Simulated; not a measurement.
# CSe2 (Cmce): a series of runs

One crystal, CSe2, is run at these levels: r2SCAN; tasks: relaxation of cell and atoms.

All numbers are computed with an electronic-structure code; they aren't measurements. Logs are shortened: lines on timing, memory, paths and dates and some standing lists are left out, and cuts for length are marked.

## Step 1: Starting point

The structure is orthorhombic, space group Cmce (No. 64). The conventional cell has a = 7.140 Å, b = 5.990 Å, c = 9.463 Å, α = 90.00°, β = 90.00°, γ = 90.00°. Around Se (site symmetry m) lie 1 C at 1.71 Å. C (site symmetry 2/m) has 2 Se at 1.71 Å as nearest neighbours.

The cell comes from a database or a generator and needn't be the stable form of this composition.

## Step 2: Relaxation of cell and atoms, r2SCAN, target pressure 5 GPa, at which the enthalpy is minimised

File input.yaml:

```yaml
crystal:
  lattice:
    - [3.569767, -2.99478, 0.0]
    - [3.569767, 2.99478, 0.0]
    - [0.0, 0.0, 9.462652]
  atoms:
    - { symbol: Se, position: [0.212422, 0.787578, 0.879385] }
    - { symbol: Se, position: [0.787578, 0.212422, 0.120615] }
    - { symbol: Se, position: [0.287578, 0.712422, 0.379385] }
    - { symbol: Se, position: [0.712422, 0.287578, 0.620615] }
    - { symbol: C, position: [0.0, 0.0, 0.0] }
    - { symbol: C, position: [0.5, 0.5, 0.5] }
hamiltonian:
  xc: r2scan
  pseudopotentials: { kind: paw }
kpoints:
  mp_grid: { grid: [6, 6, 3] }
scf:
  occupations: { method: fermi_dirac, width: 0.05 }
output:
  forces: true
  stress: true
  eigenvalues: true
relax:
  f_tol: 0.01
  max_steps: 40
  cell: { stress_tol: 0.05, p_target: 5.0 }
```

Potentials or basis: built-in PAW.

Command:

```sh
dft run input.yaml --threads 2 --pin off --max-ram 5632MiB --backend cpu --events-out ev --progress --plain --runs-dir out
```

The program printed:

```text
Warning: RAYON_NUM_THREADS=2 ignored (pool sized by the plan → 2); use --threads N
Engine: dft, aarch64-unknown-linux-gnu
Pseudopotentials: kind: paw
Pseudopotential: Se, paw, valence charge 16, recommended cutoff 500 eV (meta_gga), Se.paw
Pseudopotential: C, paw, valence charge 4, recommended cutoff 500 eV (meta_gga), C.paw
Functional definition: r2SCAN
  parameter k0 = 0.174
  parameter k1 = 0.065
  parameter a1 = 4.9479
  exchange = r2scan_x(k0 = k0, k1 = k1, a1 = a1)
  correlation = r2scan_c
Crystal: 6 atoms, lattice volume = 202.324 Å³
Basis set: ecut = 500 eV, 5157 PW (Γ), exchange–correlation on 144×144×288 points (64 copies of the dense FFT grid, shifted against one another)
Bands: 44, of which v1, the nominal top of the filled ones, is band 36 counted from 1 (35 counted from 0)
Symmetry: 8 space group operations
Space group: Cmce (ITA 64), of the structure as read, at distance tolerance 5.9e-5 Å
k-points: 26 of 108
Non-local potential: Se, projectors of the file, l = 0: 2, l = 1: 2, l = 2: 3, l = 3: 1
Non-local potential: C, projectors of the file, l = 0: 2, l = 1: 2, l = 2: 1
PAW form: soft (Blöchl's): semilocal exchange-correlation on the pseudo side does not see the compensation charge
PAW frozen core: Se, regenerated for the run's functional (the file was generated under x = pbe(κ = 0.804, μ = 0.2195149727645171), c = pbe(β = 0.06672455060314922))
PAW frozen core: C, regenerated for the run's functional (the file was generated under x = pbe(κ = 0.804, μ = 0.2195149727645171), c = pbe(β = 0.06672455060314922))
PAW one-centre angular grid: Se, 590 points (default); XC on 160 Gauss nodes
PAW one-centre angular grid: C, 302 points (default); XC on 239 of its mesh's 2573 points in the sphere
Initial density: superposition of atomic densities (neutral atoms: chi_scale 0, normalization atom), corrected by the library's trained network
Initial wavefunctions: pseudopotential atomic-orbital guess
Functional: x = r2scan, c = r2scan; τ floored in thin density (d = 2e-4 eV/Å³)
SCF iter   1: F=—  HF=-22411.875071 eV  |F-HF|=—  |Δ(HF+E_count)|=         —  Δρ=8.98e-3  dr2=2.74e-1  dr2_τ=1.15e-1  ethr=1.77e-3  ⟨swp⟩=6.2  Hψ=4423  notcnv=0
preconditioner: auto → Resta (q_TF=auto, 2.297 Å⁻¹)  ε∞=2.9  [insulator: Δε(μ)=2.684 eV  Ē_g=10.710 eV  σ=0.050 eV  W_gap=1.00  n_scr=42 (ndim 8)  ℏωp=14.8 eV  f_vac=0.257  D(μ)=0.00/eV (n_scr^D=0)  ε∞_Penn≈2.9]
SCF iter   2: F=—  HF=-22411.850803 eV  |F-HF|=—  |Δ(HF+E_count)|=   2.43e-2  Δρ=3.27e-3  dr2=3.25e-2  dr2_τ=1.34e-2  ethr=3.81e-4  ⟨swp⟩=3.0  Hψ=1933  notcnv=0  defer=94
SCF iter   3: F=—  HF=-22411.846441 eV  |F-HF|=—  |Δ(HF+E_count)|=   4.36e-3  Δρ=1.19e-3  dr2=1.37e-3  dr2_τ=3.13e-5  ethr=4.51e-5  ⟨swp⟩=2.0  Hψ=1580  notcnv=0  defer=94
[... 136 lines left out ...]
  E_kinetic    = 642.580739
  E_local      = -10521.775634  (includes V_loc(G=0)·N_el)
  E_nonlocal   = -2322.950249
  E_hartree    = 5082.659184
  E_xc         = -482.313047
  E_vxc        = -547.056565  (∫ρ·V_xc dr)
  E_paw        = -7901.681913  (= ΣΔE_a)
  E_vpaw       = 813.965777  (= ΣTr[D̂ρ^β])
  E_aug_tail   = -0.000836  (compensation charges beyond the density's cutoff)
  E_vtau       = 28.511661  (kinetic-family band-sum trace: ∫τ·v_τ [+ j·A + Jᵃ·Aᵃ] dr)
  E_ewald      = -6900.717775
  E_core_change = -7.108628  (= ΣΔE_core)
  E_smearing   = -0.000000  (= −TS)
  E_closure    = -0.000000  (closes the sum)
  Σ components = -22411.308161   (vs F -22411.308161, Δ=0.00e0)
--- Forces (eV/Å), atoms counted from 1 ---
  atom   1  Se     0.00000000     0.00709710     0.00829342
  atom   2  Se     0.00000000    -0.00709710    -0.00829342
  atom   3  Se     0.00000000    -0.00709710     0.00829342
  atom   4  Se     0.00000000     0.00709710    -0.00829342
  atom   5  C     -0.00000000     0.00000000     0.00000000
  atom   6  C      0.00000000     0.00000000     0.00000000
  max |Σ_I F_I| component: 1.39e-17 eV/Å
--- Stress (GPa, compression-positive) ---
        5.010278       0.000000       0.000000
        0.000000       4.971394       0.000000
        0.000000       0.000000       4.995582
  P = ⅓ Tr σ = 4.9924 GPa (49.924 kbar)
--- Band table (eV; the first three rows and the last of 26) ---
  k-point 0: bands = ["-42.8210", "-42.8197", "-42.8196", "-42.8183", "-42.7334", "-42.7328", "-42.7320", "-42.7316", "-42.7293", "-42.7286", "-42.7282", "-42.7275", "-42.6191", "-42.6190", "-42.6188", "-42.6188", "-42.6187", "-42.6184", "-42.6183", "-42.6181", "-11.0490", "-10.6129", "-8.7562", "-8.0205", "-2.6899", "-1.7550", "-0.2921", "1.0585", "2.8058", "2.8124", "2.9437", "3.2313", "3.6076", "3.9632", "3.9640", "5.0888", "6.8829", "7.4180", "8.3626", "9.1977", "10.9143", "11.0143", "13.3245", "13.9120"]
  k-point 1: bands = ["-42.8208", "-42.8203", "-42.8190", "-42.8185", "-42.7333", "-42.7330", "-42.7318", "-42.7316", "-42.7292", "-42.7289", "-42.7279", "-42.7276", "-42.6191", "-42.6190", "-42.6189", "-42.6189", "-42.6186", "-42.6185", "-42.6182", "-42.6181", "-10.9593", "-10.7463", "-8.5516", "-8.1889", "-2.5250", "-2.0952", "0.2033", "0.8840", "2.5445", "2.6318", "2.9925", "3.1250", "3.7812", "4.0220", "4.2195", "4.7433", "7.3219", "7.7812", "8.0309", "8.6943", "11.3395", "11.6041", "12.9315", "13.6050"]
  k-point 2: bands = ["-42.8209", "-42.8198", "-42.8195", "-42.8184", "-42.7333", "-42.7328", "-42.7320", "-42.7316", "-42.7292", "-42.7286", "-42.7281", "-42.7275", "-42.6191", "-42.6190", "-42.6189", "-42.6187", "-42.6186", "-42.6184", "-42.6183", "-42.6181", "-10.9499", "-10.5590", "-8.7233", "-8.1045", "-2.7202", "-1.8319", "-0.1871", "0.7466", "2.2462", "2.3193", "2.7902", "3.0081", "3.8972", "4.2501", "4.4197", "5.1387", "7.1097", "7.5115", "8.3809", "8.9039", "11.1042", "11.5393", "12.8268", "13.7042"]
  k-point 25: bands = ["-42.8210", "-42.8204", "-42.8190", "-42.8185", "-42.7333", "-42.7329", "-42.7317", "-42.7315", "-42.7290", "-42.7288", "-42.7275", "-42.7273", "-42.6190", "-42.6190", "-42.6188", "-42.6186", "-42.6186", "-42.6185", "-42.6181", "-42.6180", "-10.3242", "-10.2343", "-8.4297", "-8.3714", "-2.6963", "-2.5572", "0.3294", "0.4197", "0.5928", "0.7557", "1.7852", "1.9621", "3.2201", "3.6765", "3.8948", "4.8704", "7.9826", "8.6121", "9.2951", "9.5680", "10.6009", "11.0526", "12.0940", "12.8976"]
--- Relaxed structure (9 steps of the walk, 8 accepted, 1 SCFs on fresh bases) ---
  F+E_penalty+E_count = -22411.30816053 eV   max|allowed force component| = 8.293e-3 eV/Å   (the final SCF, on the basis selected at the relaxed cell)
  cell:  # Å, volume = 133.3469 Å³
    - [2.928226260968718, -2.6682894179302616, 0.0]
    - [2.928226260968718, 2.6682894179302616, 0.0]
    - [0.0, 0.0, 8.533268088573603]
  atoms:
    - { symbol: Se, position: [0.23493754477021933, 0.7650624552297807, 0.8672229315200833] }
    - { symbol: Se, position: [0.7650624552297807, 0.23493754477021933, 0.1327770684799168] }
    - { symbol: Se, position: [0.26506245522978056, 0.7349375447702194, 0.3672229315200833] }
    - { symbol: Se, position: [0.7349375447702194, 0.26506245522978056, 0.6327770684799167] }
    - { symbol: C, position: [5.671813634259023e-19, -5.671813634259023e-19, -5.346926145298056e-20] }
    - { symbol: C, position: [0.5, 0.5, 0.5] }
```

It took 2.6 min on 2 threads of Arm Neoverse V1, shared host; peak memory 0.96 GiB.

What came out:

* Free energy: -22411.3082 eV
* Relaxed volume: 22.22 Å³/atom
* Relaxed cell: a = 3.962 Å, b = 3.962 Å, c = 8.533 Å, α = 90.00°, β = 90.00°, γ = 84.68°
* Space group after relaxing (to 0.05 Å): Cmce (No. 64)
* Energy change on relaxing (the enthalpy is what falls): +90.0 meV/atom
* Ionic steps: 9
* Pressure after relaxing: 5.0 GPa
* Largest force after relaxing: 0.011 eV/Å
* Band gap on the k mesh: 1.21 eV, indirect (least direct gap 1.50 eV)

Forces in eV/Å, atoms in the order of the input:
```
Se   0.000  0.007  0.008
Se   0.000 -0.007 -0.008
Se   0.000 -0.007  0.008
Se   0.000  0.007 -0.008
C    0.000  0.000  0.000
C    0.000  0.000  0.000
```

The path:
```tsv
step	energy change (eV)	largest force (eV/Å)	volume (Å³)
1	0.0000	0.6428	202.32
2	-0.0143	0.0137	175.99
3	0.1379	0.3031	153.82
4	0.4132	0.0249	137.88
5	0.5135	0.0712	134.19
6	0.5238	0.0430	133.76
7	0.5330	0.0023	133.44
8	0.5358	0.0121	133.35
9	0.5402	0.0109	133.35
```

Final structure:
```xyz
6
Lattice="2.9282 -2.6683 0.0000 2.9282 2.6683 0.0000 0.0000 0.0000 8.5333" Properties=species:S:1:pos:R:3 pbc="T T T"
Se    2.9282    1.4145    7.4002
Se    2.9282   -1.4145    1.1330
Se    2.9282    1.2538    3.1336
Se    2.9282   -1.2538    5.3997
C     0.0000    0.0000    0.0000
C     2.9282    0.0000    4.2666
```

Caveat: the volume moved by over 15 %; odd divisions of the mesh miss points on the zone boundary, where band edges often lie, so the gap on the mesh can be too wide; the plane-wave basis is chosen anew once the cell has moved, so the energies of steps on either side of that aren't comparable; the PAW data sets come from PBE, with cores solved anew for the run's functional, which leaves a small shift of forces and pressure.

## Step 3: Relaxation of cell and atoms, r2SCAN, target pressure 10 GPa, at which the enthalpy is minimised

input.yaml: that of step 2 with these lines changed.

```diff
@@ -26,2 +26,2 @@
   max_steps: 40
-  cell: { stress_tol: 0.05, p_target: 5.0 }
+  cell: { stress_tol: 0.05, p_target: 10.0 }
```

Potentials or basis: built-in PAW.

Command:

```sh
dft run input.yaml --threads 2 --pin off --max-ram 5632MiB --backend cpu --events-out ev --progress --plain --runs-dir out
```

The program printed:

```text
Warning: RAYON_NUM_THREADS=2 ignored (pool sized by the plan → 2); use --threads N
[... 10 set-up lines as earlier in the session ...]
[... 209 lines left out ...]
  k-point 0: bands = ["-41.2457", "-41.2443", "-41.2434", "-41.2421", "-41.1586", "-41.1575", "-41.1571", "-41.1563", "-41.1556", "-41.1546", "-41.1539", "-41.1531", "-41.0488", "-41.0487", "-41.0485", "-41.0482", "-41.0478", "-41.0474", "-41.0472", "-41.0469", "-9.8025", "-9.1647", "-7.4358", "-6.3196", "-1.2477", "0.0184", "1.0461", "2.7452", "4.6562", "4.7556", "4.8036", "5.0702", "5.2022", "5.3432", "5.4051", "6.8862", "8.0788", "8.7812", "9.9665", "10.9663", "12.6599", "13.0989", "14.7724", "15.8765"]
  k-point 1: bands = ["-41.2455", "-41.2449", "-41.2429", "-41.2423", "-41.1584", "-41.1579", "-41.1567", "-41.1564", "-41.1554", "-41.1550", "-41.1536", "-41.1532", "-41.0487", "-41.0486", "-41.0486", "-41.0484", "-41.0476", "-41.0474", "-41.0471", "-41.0469", "-9.6810", "-9.3761", "-7.1143", "-6.5712", "-1.0307", "-0.4746", "1.6838", "2.5058", "4.3147", "4.5133", "4.8532", "5.0041", "5.2846", "5.5548", "5.7714", "6.3956", "8.6951", "9.1845", "9.5653", "10.3133", "13.1423", "13.6296", "15.1246", "15.1806"]
  k-point 2: bands = ["-41.2456", "-41.2441", "-41.2436", "-41.2422", "-41.1585", "-41.1575", "-41.1571", "-41.1563", "-41.1554", "-41.1544", "-41.1541", "-41.1530", "-41.0487", "-41.0487", "-41.0485", "-41.0480", "-41.0480", "-41.0474", "-41.0471", "-41.0469", "-9.6596", "-9.0799", "-7.3722", "-6.4383", "-1.3142", "-0.1053", "1.1373", "2.2215", "3.9098", "4.0435", "4.5927", "4.9278", "5.3359", "5.7581", "6.1713", "6.9995", "8.3820", "8.9762", "10.0269", "10.6403", "12.8776", "13.5631", "14.5108", "16.1619"]
  k-point 25: bands = ["-41.2459", "-41.2454", "-41.2428", "-41.2423", "-41.1585", "-41.1579", "-41.1564", "-41.1560", "-41.1549", "-41.1545", "-41.1531", "-41.1526", "-41.0486", "-41.0486", "-41.0483", "-41.0480", "-41.0477", "-41.0476", "-41.0469", "-41.0466", "-8.6763", "-8.5580", "-6.8697", "-6.8102", "-1.3654", "-1.1376", "1.3983", "1.8113", "1.9186", "2.0741", "3.3104", "3.5363", "4.4269", "4.9162", "5.2061", "6.3804", "9.4773", "10.4409", "11.0818", "11.6315", "12.1569", "12.6439", "13.8735", "14.6963"]
--- Relaxed structure (11 steps of the walk, 10 accepted, 1 SCFs on fresh bases) ---
  F+E_penalty+E_count = -22410.57075456 eV   max|allowed force component| = 1.289e-3 eV/Å   (the final SCF, on the basis selected at the relaxed cell)
  cell:  # Å, volume = 117.0628 Å³
    - [2.757402570929741, -2.557586558375754, 0.0]
    - [2.757402570929741, 2.557586558375754, 0.0]
    - [0.0, 0.0, 8.299622187774336]
  atoms:
    - { symbol: Se, position: [0.24566474362475466, 0.7543352563752453, 0.864205818783302] }
    - { symbol: Se, position: [0.7543352563752453, 0.24566474362475466, 0.1357941812166982] }
    - { symbol: Se, position: [0.2543352563752453, 0.7456647436247548, 0.3642058187833018] }
    - { symbol: Se, position: [0.7456647436247548, 0.2543352563752453, 0.6357941812166983] }
    - { symbol: C, position: [-4.827075433411936e-19, 4.827075433411934e-19, 1.527693184370871e-19] }
    - { symbol: C, position: [0.5, 0.5, 0.5] }
```

Run time: 3 min. Hardware: 2 threads of Arm Neoverse V1, shared host; peak memory 0.95 GiB.

Results:

| Quantity | Value |
| --- | --- |
| Free energy | -22410.5708 eV |
| Relaxed volume | 19.51 Å³/atom |
| Relaxed cell | a = 3.761 Å, b = 3.761 Å, c = 8.300 Å, α = 90.00°, β = 90.00°, γ = 85.69° |
| Space group after relaxing (to 0.05 Å) | Cmce (No. 64) |
| Energy change on relaxing (the enthalpy is what falls) | +212.9 meV/atom |
| Ionic steps | 11 |
| Pressure after relaxing | 10.0 GPa |
| Band gap on the k mesh | 0.57 eV, indirect (least direct gap 1.00 eV) |

The path:
```
step  energy change (eV)  largest force (eV/Å)  volume (Å³)
   1              0.0000                0.6428       202.32
   2             -0.0138                0.1239       176.06
   3              0.1511                0.5285       153.62
   4              0.4882                0.2955       135.62
   5              1.0222                0.2237       121.61
   6              1.2644                0.0564       117.29
   7              1.2684                0.0322       117.16
   8              1.2859                0.0363       116.85
   9              1.2779                0.0170       116.97
  10              1.2717                0.0001       117.06
  11              1.2776                0.0017       117.06
```

Final structure:
```
CELL_PARAMETERS angstrom
2.75740 -2.55759 0.00000
2.75740 2.55759 0.00000
0.00000 0.00000 8.29962
ATOMIC_POSITIONS crystal
Se 0.24566 0.75434 0.86421
Se 0.75434 0.24566 0.13579
Se 0.25434 0.74566 0.36421
Se 0.74566 0.25434 0.63579
C 0.00000 0.00000 0.00000
C 0.50000 0.50000 0.50000
```

Caveat: the volume moved by over 15 %; odd divisions of the mesh miss points on the zone boundary, where band edges often lie, so the gap on the mesh can be too wide; the plane-wave basis is chosen anew once the cell has moved, so the energies of steps on either side of that aren't comparable; the PAW data sets come from PBE, with cores solved anew for the run's functional, which leaves a small shift of forces and pressure. r2SCAN opens gaps a little over a GGA but as a rule still falls short of measured ones.

## Step 4: Relaxation of cell and atoms, r2SCAN, target pressure 20 GPa, at which the enthalpy is minimised

input.yaml: that of step 3 with these lines changed.

```diff
@@ -26,2 +26,2 @@
   max_steps: 40
-  cell: { stress_tol: 0.05, p_target: 10.0 }
+  cell: { stress_tol: 0.05, p_target: 20.0 }
```

Command:

```sh
dft run input.yaml --threads 2 --pin off --max-ram 5632MiB --backend cpu --events-out ev --progress --plain --runs-dir out
```

Wall time 2.8 min (2 threads of Arm Neoverse V1, shared host); peak memory 0.95 GiB.

The run converged. Its results:

```
Free energy                                            : -22408.8532 eV
Relaxed volume                                         : 16.37 Å³/atom
Relaxed cell                                           : a = 3.564 Å, b = 3.564 Å, c = 7.736 Å, α = 90.00°, β = 90.00°, γ = 88.37°
Space group after relaxing (to 0.05 Å)                 : Cmce (No. 64)
Energy change on relaxing (the enthalpy is what falls) : +499.2 meV/atom
Ionic steps                                            : 12
Pressure after relaxing                                : 20.0 GPa
Largest force after relaxing                           : 0.007 eV/Å
Band gap on the k mesh                                 : none (metal or under the smearing width)
```

Forces in eV/Å, atoms in the order of the input:
```
Se   0.000 -0.006 -0.004
Se   0.000  0.006  0.004
Se   0.000  0.006 -0.004
Se   0.000 -0.006  0.004
C    0.000  0.000  0.000
C    0.000  0.000  0.000
```

Step by step:
| step | energy change (eV) | largest force (eV/Å) | volume (Å³) |
| --- | --- | --- | --- |
| 1 | 0.0000 | 0.6428 | 202.32 |
| 2 | -0.0080 | 0.3636 | 175.96 |
| 3 | 0.1878 | 0.9482 | 153.02 |
| 4 | 0.5800 | 0.7982 | 133.74 |
| 5 | 1.2713 | 0.6675 | 117.87 |
| 6 | 2.1917 | 0.3953 | 105.61 |
| 7 | 3.0262 | 0.3020 | 97.96 |
| 8 | 3.0110 | 0.1524 | 98.04 |
| 9 | 2.9833 | 0.0741 | 98.25 |
| 10 | 2.9999 | 0.0106 | 98.11 |
| 11 | 2.9881 | 0.0050 | 98.21 |
| 12 | 2.9952 | 0.0070 | 98.21 |

Final structure:
```
Se C
1.0
     2.55547   -2.48392    0.00000
     2.55547    2.48392    0.00000
     0.00000    0.00000    7.73582
Se C
4 2
Cartesian
  2.5555 1.1864 6.6472
  2.5555 -1.1864 1.0886
  2.5555 1.2975 2.7793
  2.5555 -1.2975 4.9565
  0.0000 0.0000 0.0000
  2.5555 0.0000 3.8679
```

Levels at points of the mesh, in eV from the Fermi level:
```tsv
k point	band 33	band 34	band 35	band 36	band 37	band 38	band 39	band 40
(0.00, 0.00, 0.00)	-2.75	-2.51	-2.15	-0.79	-0.76	0.50	2.18	3.43
(0.00, -0.50, 0.00)	-1.85	-1.85	-1.10	-1.10	1.14	1.14	2.77	2.77
(-0.50, -0.50, 0.00)	-4.03	-3.75	-2.14	0.16	0.22	1.59	3.16	3.87
```

Caveat: the volume moved by over 15 %; the plane-wave basis is chosen anew once the cell has moved, so the energies of steps on either side of that aren't comparable; the PAW data sets come from PBE, with cores solved anew for the run's functional, which leaves a small shift of forces and pressure.

(Part 1 of 2 ends here.)
